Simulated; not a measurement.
# Tl2HgGeSe4: lattice vibrations and screening

Aim: for Tl2HgGeSe4, find the equilibrium cell, relax to small forces and stress, get the zone-centre modes and read the electric field gradients at the nuclei.

Method: DFT PBEsol, scalar-relativistic, plane waves, PAW.

**The experiment to reproduce.**

Tetragonal Tl₂HgGeSe₄ is built from GeSe₄ and HgSe₄ tetrahedra, with thallium sitting in a tetragonal antiprism of selenium at clearly longer distances [1]. X-ray diffraction on a single-phase crystal, grown by the Bridgman–Stockbarger method and then annealed, gives a = 7.9984 ± 0.0002 Å and c = 6.7645 ± 0.0002 Å in space group I-42m [1]. The same cell is quoted in [2], so the two reports count as one determination.

The bond lengths, quoted from earlier diffraction work, are 2.420 ± 0.002 Å for Ge–Se and 2.688 ± 0.002 Å for Hg–Se [1]. The Tl–Se contacts fall into two sets, at 3.323 ± 0.003 and 3.523 ± 0.002 Å [1]. This difference of 0.200 Å within the antiprism is a useful test of relaxed atomic positions, beside the cell itself.

The optical gap is 1.28 eV at 300 K, read from the absorption edge by a Tauc plot of (αhν)^1/2 and reported as indirect [1]. The room-temperature gap used for comparison in [2] is this same value.

Photoemission with Mg Kα radiation places the outer d levels of the heavy cations below the main valence band. On the as-grown surface, Tl 5d₅/₂ and 5d₃/₂ lie at 12.36 and 14.45 eV, each ± 0.05 eV [1]. Gaussian fits to the spectrum of a sputter-cleaned surface, with C 1s set at 284.6 eV, give 12.30 and 14.45 eV for the same pair, and 7.36 and 9.10 eV for Hg 5d₅/₂ and 5d₃/₂ [2]. The two Tl 5d₅/₂ energies thus differ by only 0.06 eV, comparable to the measurement uncertainty. A calculation without spin–orbit coupling will show a single Tl 5d group and a single Hg 5d group in place of these pairs, whose measured splittings are about 2.1 and 1.7 eV.

Linear extrapolation of the valence-band edge puts the Fermi level 0.67 ± 0.05 eV above the valence-band maximum at the cleaned surface [2]. Subtracting this offset from the binding energies measured on that surface refers the d levels to the band maximum, the form best suited to comparison with a computed density of states. The offset itself depends on defects and on the surface, and is not a property of the ideal crystal.

The deeper levels of the as-grown surface are Ge 3d at 30.36, Se 3d at 53.43, Hg 4f₇/₂ at 99.48, Tl 4f₇/₂ at 117.57 and Se 3p₃/₂ at 159.68 eV, all ± 0.05 eV [1].

Raman spectra of the crystal, similar under 532 and 830 nm excitation, have their strongest peak at 196 cm⁻¹ and weaker ones near 110, 160 and 264 cm⁻¹ [1]. Symmetry allows more Raman-active modes than these four peaks, so matching by frequency alone is not unique.

Sources

[1] "Insights from Experiment and Theory on Peculiarities of the Electronic Structure and Optical Properties of the Tl2HgGeSe4 Crystal" (2023, doi:10.1021/acs.inorgchem.3c01756)
[2] "Structural, elastic, electronic, optical and anisotropy properties of newly quaternary Tl2HgGeSe4 via DFPT predictions associated to XPES and RS experiments" (2024, doi:10.1038/s41598-024-67231-2)

The values used for the comparison:

“Insights from Experiment and Theory on Peculiarities of the Electronic Structure and Optical Properties of the Tl2HgGeSe4 Crystal”, 2023, pmc:10583210 reports, for a bulk crystal of Tl2HgGeSe4: lattice constant a 7.9984 ± 0.0002 Å; lattice constant c 6.7645 ± 0.0002 Å.

The runs below are set against these values where they give the same quantity.

### Step 1. The system as given

It takes space group I-42m (No. 121, tetragonal). Conventional cell: a = 7.998 Å, b = 7.998 Å, c = 6.764 Å, α = 90.00°, β = 90.00°, γ = 90.00°. Tl (site symmetry 222) has 8 Se at 3.32 to 3.49 Å and 2 Tl at 3.38 Å as nearest neighbours. Ge (site symmetry -42m) is surrounded by 4 Se at 2.51 Å. Hg (site symmetry -42m) has 4 Se at 2.72 Å as nearest neighbours. Se (site symmetry m) is surrounded by 1 Ge at 2.51 Å and 1 Hg at 2.72 Å and 4 Tl at 3.32 to 3.49 Å.

As a file:

```xyz
8
Lattice="-3.9992 3.9992 3.3822 3.9992 -3.9992 3.3822 3.9992 3.9992 -3.3822" Properties=species:S:1:pos:R:3 pbc="T T T"
Tl    0.0000    3.9992    0.0000
Tl    3.9992    0.0000    0.0000
Ge    0.0000    0.0000    0.0000
Hg    0.0000    0.0000    3.3822
Se    1.4056    1.4056    1.5247
Se    1.4056   -1.4056    5.2398
Se    2.5936    2.5936   -1.8576
Se   -1.4056    1.4056    5.2398
```

### Step 2. A first look at the start

input.yaml

```yaml
crystal:
  lattice:
    - [-3.9992, 3.9992, 3.38225]
    - [3.9992, -3.9992, 3.38225]
    - [3.9992, 3.9992, -3.38225]
  atoms:
    - { symbol: Tl, position: [0.5, 0.0, 0.5] }
    - { symbol: Tl, position: [0.0, 0.5, 0.5] }
    - { symbol: Ge, position: [0.0, 0.0, 0.0] }
    - { symbol: Hg, position: [0.5, 0.5, 0.0] }
    - { symbol: Se, position: [0.40113, 0.40113, 0.35148] }
    - { symbol: Se, position: [0.59887, 0.95035, 0.0] }
    - { symbol: Se, position: [0.04965, 0.04965, 0.64852] }
    - { symbol: Se, position: [0.95035, 0.59887, 0.0] }
basis:
  ecutwfc: 420
kpoints:
  mp_grid: { grid: [4, 4, 4] }
hamiltonian:
  xc: pbesol
scf:
  occupations: { method: gaussian, width: 0.1 }
output:
  forces: true
  stress: true
  eigenvalues: true
```

On the command line:

```
$ dft run input.yaml --threads 4 --pin off --max-ram 10240MiB --backend cpu --events-out ev --progress --plain --runs-dir out
```

Log, shortened:

```text
Warning: RAYON_NUM_THREADS=4 ignored (pool sized by the plan → 4); use --threads N
[...]
Pseudopotentials: kind: paw
Pseudopotential: Tl, paw, valence charge 13, recommended cutoff 420 eV (normal), Tl.paw
Pseudopotential: Ge, paw, valence charge 14, recommended cutoff 420 eV (normal), Ge.paw
Pseudopotential: Hg, paw, valence charge 20, recommended cutoff 420 eV (normal), Hg.paw
Pseudopotential: Se, paw, valence charge 16, recommended cutoff 420 eV (normal), Se.paw
Functional definition: PBEsol
[...]
Crystal: 8 atoms, lattice volume = 216.377 Å³
Basis set: ecut = 420 eV, 4207 PW (Γ), exchange–correlation on 90×90×90 points (8 copies of the dense FFT grid, shifted against one another)
[...]
Entropy (-TS):   -0.000050 eV (-0.006 meV/atom)
Fermi energy:    8.572517 eV
[...]
--- Forces (eV/Å), atoms counted from 1 ---
  atom   1  Tl     0.00000000     0.00000000    -0.00000000
  atom   2  Tl    -0.00000000    -0.00000000     0.00000000
  atom   3  Ge     0.00000000     0.00000000     0.00000000
  atom   4  Hg     0.00000000     0.00000000    -0.00000000
  atom   5  Se    -0.53251069    -0.53251069    -0.41012285
  atom   6  Se    -0.53251069     0.53251069     0.41012285
  atom   7  Se     0.53251069     0.53251069    -0.41012285
  atom   8  Se     0.53251069    -0.53251069     0.41012285
[...]
--- Stress (GPa, compression-positive) ---
       -2.685741       0.000000       0.000000
        0.000000      -2.685741       0.000000
        0.000000      -0.000000      -2.829725
  P = ⅓ Tr σ = -2.7337 GPa (-27.337 kbar)
--- Band table (eV; the first three rows and the last of 13) ---
[...]
```

Run time: 7.7 s. Hardware: 4 threads of Intel Xeon Platinum 8259CL at 2.50GHz (Skylake/Cascade Lake), shared host; peak memory 0.81 GiB.

The probe gives pressure -2.7 GPa, largest force 0.86 eV/Å, gap on this mesh 0.38 eV. The gap decides the next run's mesh: 8×8×8 points and a smearing of 0.02 eV.

[end of part 1 of 4]
